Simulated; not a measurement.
# MnNiO3: a trial structure relaxed

Aim: relax MnNiO3 from this start, structure listed in a database for this formula (R-3, No. 148), and see where it ends.

Program: an electronic-structure code. Level of theory: DFT PBE, scalar-relativistic, plane waves, PAW. These are calculated values, not measurements.

## (1) The system as given

It takes space group R-3 (No. 148, trigonal). Conventional cell: a = 4.910 Å, b = 4.910 Å, c = 13.581 Å, α = 90.00°, β = 90.00°, γ = 120.00°. Mn (site symmetry 3) has 6 O at 1.89 to 1.93 Å in its first shell of neighbours. Ni (site symmetry 3) is surrounded by 6 O at 1.99 to 2.10 Å. O (site symmetry 1) has 2 Mn at 1.89 to 1.93 Å and 2 Ni at 1.99 to 2.10 Å in its first shell of neighbours.

Coordinates:

```
Mn Ni O
1.0
     2.45498    1.41738    4.52700
    -2.45498    1.41738    4.52700
     0.00000   -2.83476    4.52700
Mn Ni O
2 2 6
Direct
  0.15712 0.15712 0.15712
  0.84288 0.84288 0.84288
  0.35272 0.35272 0.35272
  0.64728 0.64728 0.64728
  0.22897 0.94596 0.56093
  0.56093 0.22897 0.94596
  0.94596 0.56093 0.22897
  0.77103 0.05404 0.43907
  0.05404 0.43907 0.77103
  0.43907 0.77103 0.05404
```

## (2) A first look at the start

Input file input.yaml:

```yaml
crystal:
  lattice:
    - [2.4549767645, 1.4173814958, 4.5270045754]
    - [-2.4549767645, 1.4173814958, 4.5270045754]
    - [0.0, -2.8347629916, 4.5270045754]
  atoms:
    - { symbol: Mn, position: [0.15711607, 0.15711607, 0.15711607], spin: 4.0 }
    - { symbol: Mn, position: [0.84288393, 0.84288393, 0.84288393], spin: 4.0 }
    - { symbol: Ni, position: [0.35272129, 0.35272129, 0.35272129], spin: 2.0 }
    - { symbol: Ni, position: [0.64727871, 0.64727871, 0.64727871], spin: 2.0 }
    - { symbol: O, position: [0.22897412, 0.9459582, 0.5609324] }
    - { symbol: O, position: [0.5609324, 0.22897412, 0.9459582] }
    - { symbol: O, position: [0.9459582, 0.5609324, 0.22897412] }
    - { symbol: O, position: [0.77102588, 0.0540418, 0.4390676] }
    - { symbol: O, position: [0.0540418, 0.4390676, 0.77102588] }
    - { symbol: O, position: [0.4390676, 0.77102588, 0.0540418] }
basis:
  ecutwfc: 420
kpoints:
  mp_grid: { grid: [6, 6, 6] }
hamiltonian:
  xc: pbe
scf:
  occupations: { method: gaussian, width: 0.1 }
  lower_state_search: "off"
output:
  forces: true
  stress: true
  eigenvalues: true
  populations: true
magnetization:
  spin_polarized: true
```

Command:

```
> dft run input.yaml --threads 1 --pin off --max-ram 2560MiB --backend cpu --events-out ev --progress --plain --runs-dir out
```

Standard output:

```text
[... 49 lines left out ...]
SCF 1 converged in 14 iterations: F = -22879.622172 eV  dr2 = 3.55e-8
SCF converged after 14 iterations
Magnetization: 9.9940 μB (55.9970 up, 46.0030 down)
Absolute magnetization: 10.0670 μB (∫|ρ↑−ρ↓|, with the PAW one-centre terms)
Spin contamination: 0.0670 ħ² per cell (⟨S²⟩ above its minimum at these occupations)
Per-site moments (μB) at R_I (Å): [(2.5129441550929266, 0.7816345693371579), (2.512944155092926, 0.7816345693371582), (1.512720953100111, 0.8222441109459195), (1.5127209531001116, 0.8222441109459194), (0.15388762308554066, 0.7816345693371584), (0.15388762308554058, 0.7816345693371582), (0.1538876230855404, 0.7816345693371582), (0.15388762308554044, 0.781634569337158), (0.15388762308554052, 0.7816345693371579), (0.15388762308554046, 0.7816345693371579)]
Free energy (F): -22879.622172 eV
Harris-Foulkes:  -22879.622172 eV  (|F-HF|=2.44e-8)
Internal energy: -22879.621125 eV  (E = F + TS)
E sigma→0 (E₀):  -22879.621648 eV
Entropy (-TS):   -0.001047 eV (-0.105 meV/atom)
Fermi energy:    12.009688 eV
--- Per-component energies (eV) ---
  E_band       = -1308.883185
  E_kinetic    = 2201.913256
  E_local      = -14216.883409  (includes V_loc(G=0)·N_el)
  E_nonlocal   = 2047.698800
  E_hartree    = 5785.559763
  E_xc         = -833.795186
  E_vxc        = -1067.050314  (∫ρ·V_xc dr)
  E_paw        = -6801.363597  (= ΣΔE_a)
  E_vpaw       = -1845.706454  (= ΣTr[D̂ρ^β])
  E_aug_tail   = 0.015669  (compensation charges beyond the density's cutoff)
  E_ewald      = -11062.766422
  E_smearing   = -0.001047  (= −TS)
  E_closure    = -0.000000  (closes the sum)
  Σ components = -22879.622172   (vs F -22879.622172, Δ=0.00e0)
--- Forces (eV/Å), atoms counted from 1 ---
  atom   1  Mn    -0.00000000    -0.00000000     0.04137305
  atom   2  Mn     0.00000000     0.00000000    -0.04137305
  atom   3  Ni     0.00000000     0.00000000    -0.03906065
  atom   4  Ni    -0.00000000    -0.00000000     0.03906065
  atom   5  O      0.16688806    -0.05122804     0.15620778
  atom   6  O     -0.03907924     0.17014332     0.15620778
  atom   7  O     -0.12780882    -0.11891528     0.15620778
  atom   8  O     -0.16688806     0.05122804    -0.15620778
  atom   9  O      0.12780882     0.11891528    -0.15620778
  atom  10  O      0.03907924    -0.17014332    -0.15620778
  max |Σ_I F_I| component: 2.78e-17 eV/Å
--- Stress (GPa, compression-positive) ---
        6.016515       0.000001      -0.000000
       -0.000001       6.016515      -0.000000
       -0.000000       0.000000       5.012136
  P = ⅓ Tr σ = 5.6817 GPa (56.817 kbar)
--- Band table (eV; the first three rows and the last of 80) ---
  k-point 0 ↑: bands = ["-92.6463", "-92.6444", "-70.0737", "-70.0595", "-53.0501", "-53.0481", "-53.0109", "-53.0109", "-52.9973", "-52.9973", "-38.8336", "-38.8336", "-38.7572", "-38.7572", "-38.7459", "-38.7246", "-8.2951", "-6.5179", "-6.5067", "-6.5067", "-6.4554", "-6.4554", "4.0758", "5.1878", "5.1951", "5.1951", "5.2170", "5.2170", "5.9913", "5.9913", "6.4213", "6.4295", "6.4295", "7.3196", "7.9638", "7.9638", "8.0920", "8.9671", "8.9671", "9.0727", "9.2236", "9.2236", "9.3700", "9.6614", "9.6614", "9.7411", "9.8177", "9.8177", "10.6277", "10.6277", "10.7440", "10.8391", "11.1836", "11.1836", "11.4297", "11.4297", "13.6441", "13.6441", "14.0926", "14.0926", "16.6212", "20.2838", "22.5710", "23.0668", "23.1743", "23.1743", "23.5003", "24.5438", "24.5438"]
  k-point 1 ↑: bands = ["-92.6462", "-92.6445", "-70.0729", "-70.0603", "-53.0500", "-53.0483", "-53.0111", "-53.0101", "-52.9979", "-52.9970", "-38.8351", "-38.8298", "-38.7613", "-38.7557", "-38.7445", "-38.7256", "-8.1797", "-6.6184", "-6.5416", "-6.5165", "-6.4788", "-6.4454", "4.1986", "4.9398", "5.0424", "5.2024", "5.3421", "5.4353", "6.0306", "6.1355", "6.1973", "6.3636", "6.6634", "7.5233", "7.6172", "8.0109", "8.3215", "8.6050", "8.7911", "8.9707", "9.2401", "9.3678", "9.4142", "9.6090", "9.6749", "9.8152", "9.8480", "9.9557", "10.5218", "10.6303", "10.6978", "10.8547", "11.1668", "11.2636", "11.4015", "11.5661", "13.5392", "13.6115", "13.9367", "14.0021", "17.1339", "20.6010", "22.0096", "22.5587", "22.7399", "23.3258", "23.7210", "24.9026", "25.1124"]
  k-point 2 ↑: bands = ["-92.6459", "-92.6448", "-70.0707", "-70.0625", "-53.0498", "-53.0486", "-53.0115", "-53.0084", "-52.9996", "-52.9966", "-38.8379", "-38.8207", "-38.7712", "-38.7531", "-38.7409", "-38.7285", "-7.8625", "-6.9337", "-6.5997", "-6.5462", "-6.4842", "-6.4422", "4.3958", "4.7879", "5.0052", "5.2286", "5.4842", "5.5981", "5.9788", "6.2162", "6.3129", "6.6171", "6.7082", "7.1912", "7.5797", "7.8576", "8.0095", "8.2266", "8.6047", "8.9143", "9.2219", "9.3091", "9.7049", "9.7951", "9.8653", "10.0053", "10.0989", "10.1635", "10.3747", "10.4048", "10.5948", "10.7278", "11.2232", "11.3544", "11.5530", "11.7414", "13.3156", "13.5215", "13.6661", "13.7986", "18.3096", "20.5237", "21.5902", "21.9925", "22.3875", "23.3061", "24.3650", "24.8347", "24.9779"]
  k-point 39 ↓: bands = ["-90.6607", "-90.6586", "-66.8389", "-66.8228", "-51.0930", "-51.0930", "-51.0839", "-51.0815", "-51.0778", "-51.0778", "-35.6810", "-35.6810", "-35.6100", "-35.5919", "-35.5919", "-35.5824", "-7.4647", "-6.9254", "-6.1814", "-6.1814", "-6.1651", "-6.1651", "5.6790", "5.9116", "6.0026", "6.0026", "6.1058", "6.1058", "6.6303", "6.6303", "6.8152", "6.8810", "7.4144", "7.4144", "8.3891", "8.9353", "9.0343", "9.0343", "9.1163", "9.1163", "10.9623", "10.9623", "11.0453", "11.1051", "11.1051", "11.1746", "12.5702", "12.5702", "12.6717", "12.6717", "13.0291", "13.3316", "13.6546", "13.6546", "14.0760", "14.0760", "14.8095", "14.8095", "15.2649", "15.2649", "19.2956", "19.6750", "22.7467", "23.6900", "23.8365", "23.8365", "24.5077", "24.5077", "25.4974"]
--- Löwdin populations: 10 sites ---
  site symbol       q [e]    m [muB]
     0     Mn     13.6593     2.8399
     1     Mn     13.6593     2.8399
     2     Ni     16.8240     1.4951
     3     Ni     16.8240     1.4951
     4      O      6.7700     0.2135
     5      O      6.7700     0.2135
     6      O      6.7700     0.2135
     7      O      6.7700     0.2135
     8      O      6.7700     0.2135
     9      O      6.7700     0.2135
  spilling = 0.004054 (of n_electrons = 102.000000)
```

Run time: 46 s. Hardware: 1 thread of Arm Neoverse V2, shared host; peak memory 0.63 GiB.

By site:

```
atom  moment in the atom's sphere (μB)  Löwdin electrons
 Mn1                              2.51             13.66
 Mn2                              2.51             13.66
 Ni3                              1.51             16.82
 Ni4                              1.51             16.82
  O5                              0.15              6.77
  O6                              0.15              6.77
  O7                              0.15              6.77
  O8                              0.15              6.77
  O9                              0.15              6.77
 O10                              0.15              6.77
```

The Löwdin counts miss 0.41 of the 102 electrons, which the atomic orbitals do not span, so they are no charges.

From the probe: pressure 5.7 GPa, largest force 0.23 eV/Å, gap on this mesh 0.24 eV. Stress or forces are large, so a loose relaxation on a coarse mesh comes first.

(Continued in part 2 of 3.)
